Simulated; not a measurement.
# GdScOs3: a trial structure relaxed, part 2 of 2

The task: take a trial cell of GdScOs3 to zero force and stress.

DFT PBE, scalar-relativistic, plane waves, PAW. Earlier steps stand in the parts before.

### Step 4. Relaxation on the finer mesh

The end of the coarse run is made exact in the group found at a tolerance of 0.06 Å and reduced to its primitive cell.

File input.yaml:

```yaml
crystal:
  lattice:
    - [4.6969707795, 0.0, 0.0]
    - [0.0, 4.6969707795, 0.0]
    - [0.0, 0.0, 4.6969707795]
  atoms:
    - { symbol: Gd, position: [0.5, 0.5, 0.5], spin: 7.68 }
    - { symbol: Sc, position: [0.0, 0.0, 0.0] }
    - { symbol: Os, position: [0.5, 0.0, 0.0], spin: -0.17 }
    - { symbol: Os, position: [0.0, 0.5, 0.0], spin: -0.17 }
    - { symbol: Os, position: [0.0, 0.0, 0.5], spin: -0.17 }
basis:
  ecutwfc: 420
kpoints:
  mp_grid: { grid: [8, 8, 8] }
hamiltonian:
  xc: pbe
scf:
  occupations: { method: gaussian, width: 0.1 }
output:
  forces: true
  stress: true
  eigenvalues: true
  populations: true
magnetization:
  spin_polarized: true
relax:
  adjacent_minimum: "off"
  f_tol: 0.01
  max_steps: 80
  cell: { stress_tol: 0.05 }
```

The run is started by

```console
$ dft run input.yaml --threads 1 --pin off --max-ram 2560MiB --backend cpu --events-out ev --progress --plain --runs-dir out
```

Standard output, shortened:

```text
Warning: RAYON_NUM_THREADS=1 ignored (pool sized by the plan → 1); use --threads N
Gd: projections on atomic orbitals take those of the free atom [Kr 4d10] 4f7 5s2 5p6 5d1 6s2, of charge +0.00 (hamiltonian.pseudopotentials.projection_atoms); the dataset's partial waves leave at most 2.5e-4 of an orbital's norm unspanned inside its sphere
[...]
Pseudopotentials: kind: paw
Pseudopotential: Gd, paw, valence charge 18, recommended cutoff 420 eV (normal), Gd.paw
Pseudopotential: Sc, paw, valence charge 11, recommended cutoff 420 eV (normal), Sc.paw
Pseudopotential: Os, paw, valence charge 16, recommended cutoff 420 eV (normal), Os.paw
Functional definition: PBE
[...]
Crystal: 5 atoms, lattice volume = 103.622 Å³
Basis set: ecut = 420 eV, 2007 PW (Γ), exchange–correlation on 64×64×64 points (8 copies of the dense FFT grid, shifted against one another)
[...]
  F+E_penalty+E_count = -45614.94624357 eV   max|allowed force component| = 9.387e-30 eV/Å   (the final SCF, on the basis selected at the relaxed cell)
  cell:  # Å, volume = 103.8169 Å³
    - [4.699908135814724, 9.530908196467107e-35, 3.209883240645393e-35]
    - [7.123495765983062e-35, 4.699908135814724, 0.0]
    - [3.209883240645393e-35, 0.0, 4.699908135814724]
  atoms:
    - { symbol: Gd, position: [0.5, 0.5, 0.5] }
    - { symbol: Sc, position: [2.1356073073048057e-38, -2.4861741217708608e-48, -1.2680168398007793e-38] }
    - { symbol: Os, position: [0.5, 1.334754568130359e-38, 3.4036241490207533e-38] }
    - { symbol: Os, position: [-3.2034109706300064e-38, 0.5, 2.068869580874795e-38] }
    - { symbol: Os, position: [-3.20341097024152e-38, -2.669509135491605e-38, 0.5] }
--- Löwdin populations: 5 sites ---
  site symbol       q [e]    m [muB]
     0     Gd     17.8026     7.0702
     1     Sc     11.1625     0.0110
     2     Os     15.8768    -0.1648
     3     Os     15.8768    -0.1648
     4     Os     15.8768    -0.1648
  spilling = 0.005251 (of n_electrons = 77.000000)
```

Run time: 2.7 min. Hardware: 1 thread of Intel Xeon Platinum 8259CL at 2.50GHz (Skylake/Cascade Lake), shared host; peak memory 0.69 GiB.

Step by step:

| step | E - E(step 1) (eV/cell) | largest force component (eV/Å) | pressure (GPa) | volume (Å³) |
| --- | --- | --- | --- | --- |
| 1 | 0.0000 | 0.0000 | 0.21 | 103.62 |
| 2 | -0.0001 | 0.0000 | -0.05 | 103.86 |
| 3 | -0.0001 | 0.0000 | 0.00 | 103.82 |
| 4 | -0.0001 | 0.0000 | 0.00 | 103.82 |

Step 1 is the start. Step 4 repeats the geometry before it on a plane-wave basis chosen anew for that cell, so its energy need not be comparable with the rows above.

|  | before | after | change |
| --- | --- | --- | --- |
| a (Å) | 4.697 | 4.700 | +0.1 % |
| b (Å) | 4.697 | 4.700 | +0.1 % |
| c (Å) | 4.697 | 4.700 | +0.1 % |
| volume (Å³/atom) | 20.72 | 20.76 | +0.2 % |
| shortest distance (Å) | 2.348 | 2.350 | +0.1 % |
| space group (0.01 Å) | Pm-3m | Pm-3m | same |

The run keeps the 48 symmetry operations of the start, so it could not have lowered the symmetry.

Site by site:

```
atom  moment in the atom's sphere (μB)  Löwdin electrons
 Gd1                              6.98             17.80
 Sc2                              0.00             11.16
 Os3                             -0.12             15.88
 Os4                             -0.12             15.88
 Os5                             -0.12             15.88
```

The Löwdin counts miss 0.40 of the 77 electrons, which the atomic orbitals do not span, so they are no charges.

### Step 5. Outcome

This closing draws on all 2 parts. Changes of volume or cell count from the first structure of part 1.

| quantity | value |
| --- | --- |
| symmetry at the end (tolerance 0.05 Å) | space group Pm-3m (No. 221) |
| conventional cell | a = 4.700 Å, b = 4.700 Å, c = 4.700 Å, α = 90.00°, β = 90.00°, γ = 90.00° |
| volume | 20.76 Å³/atom |
| energy over the elements | +1.35 eV/atom |
| gap on the mesh | none (metal) |
| total moment | 6.60 μB/cell |

What this shows: The space group Pm-3m (No. 221) is kept, and the volume per atom grows by 33.3 % from the first guess. The formation energy is positive, so the separate elements lie lower. No finished test with a distortion of lower symmetry is shown, so the end may be a saddle point. Spin-orbit coupling is left out for Gd, Os. The open f shell has no Hubbard U here, which places its levels poorly. Other magnetic orders were not searched.
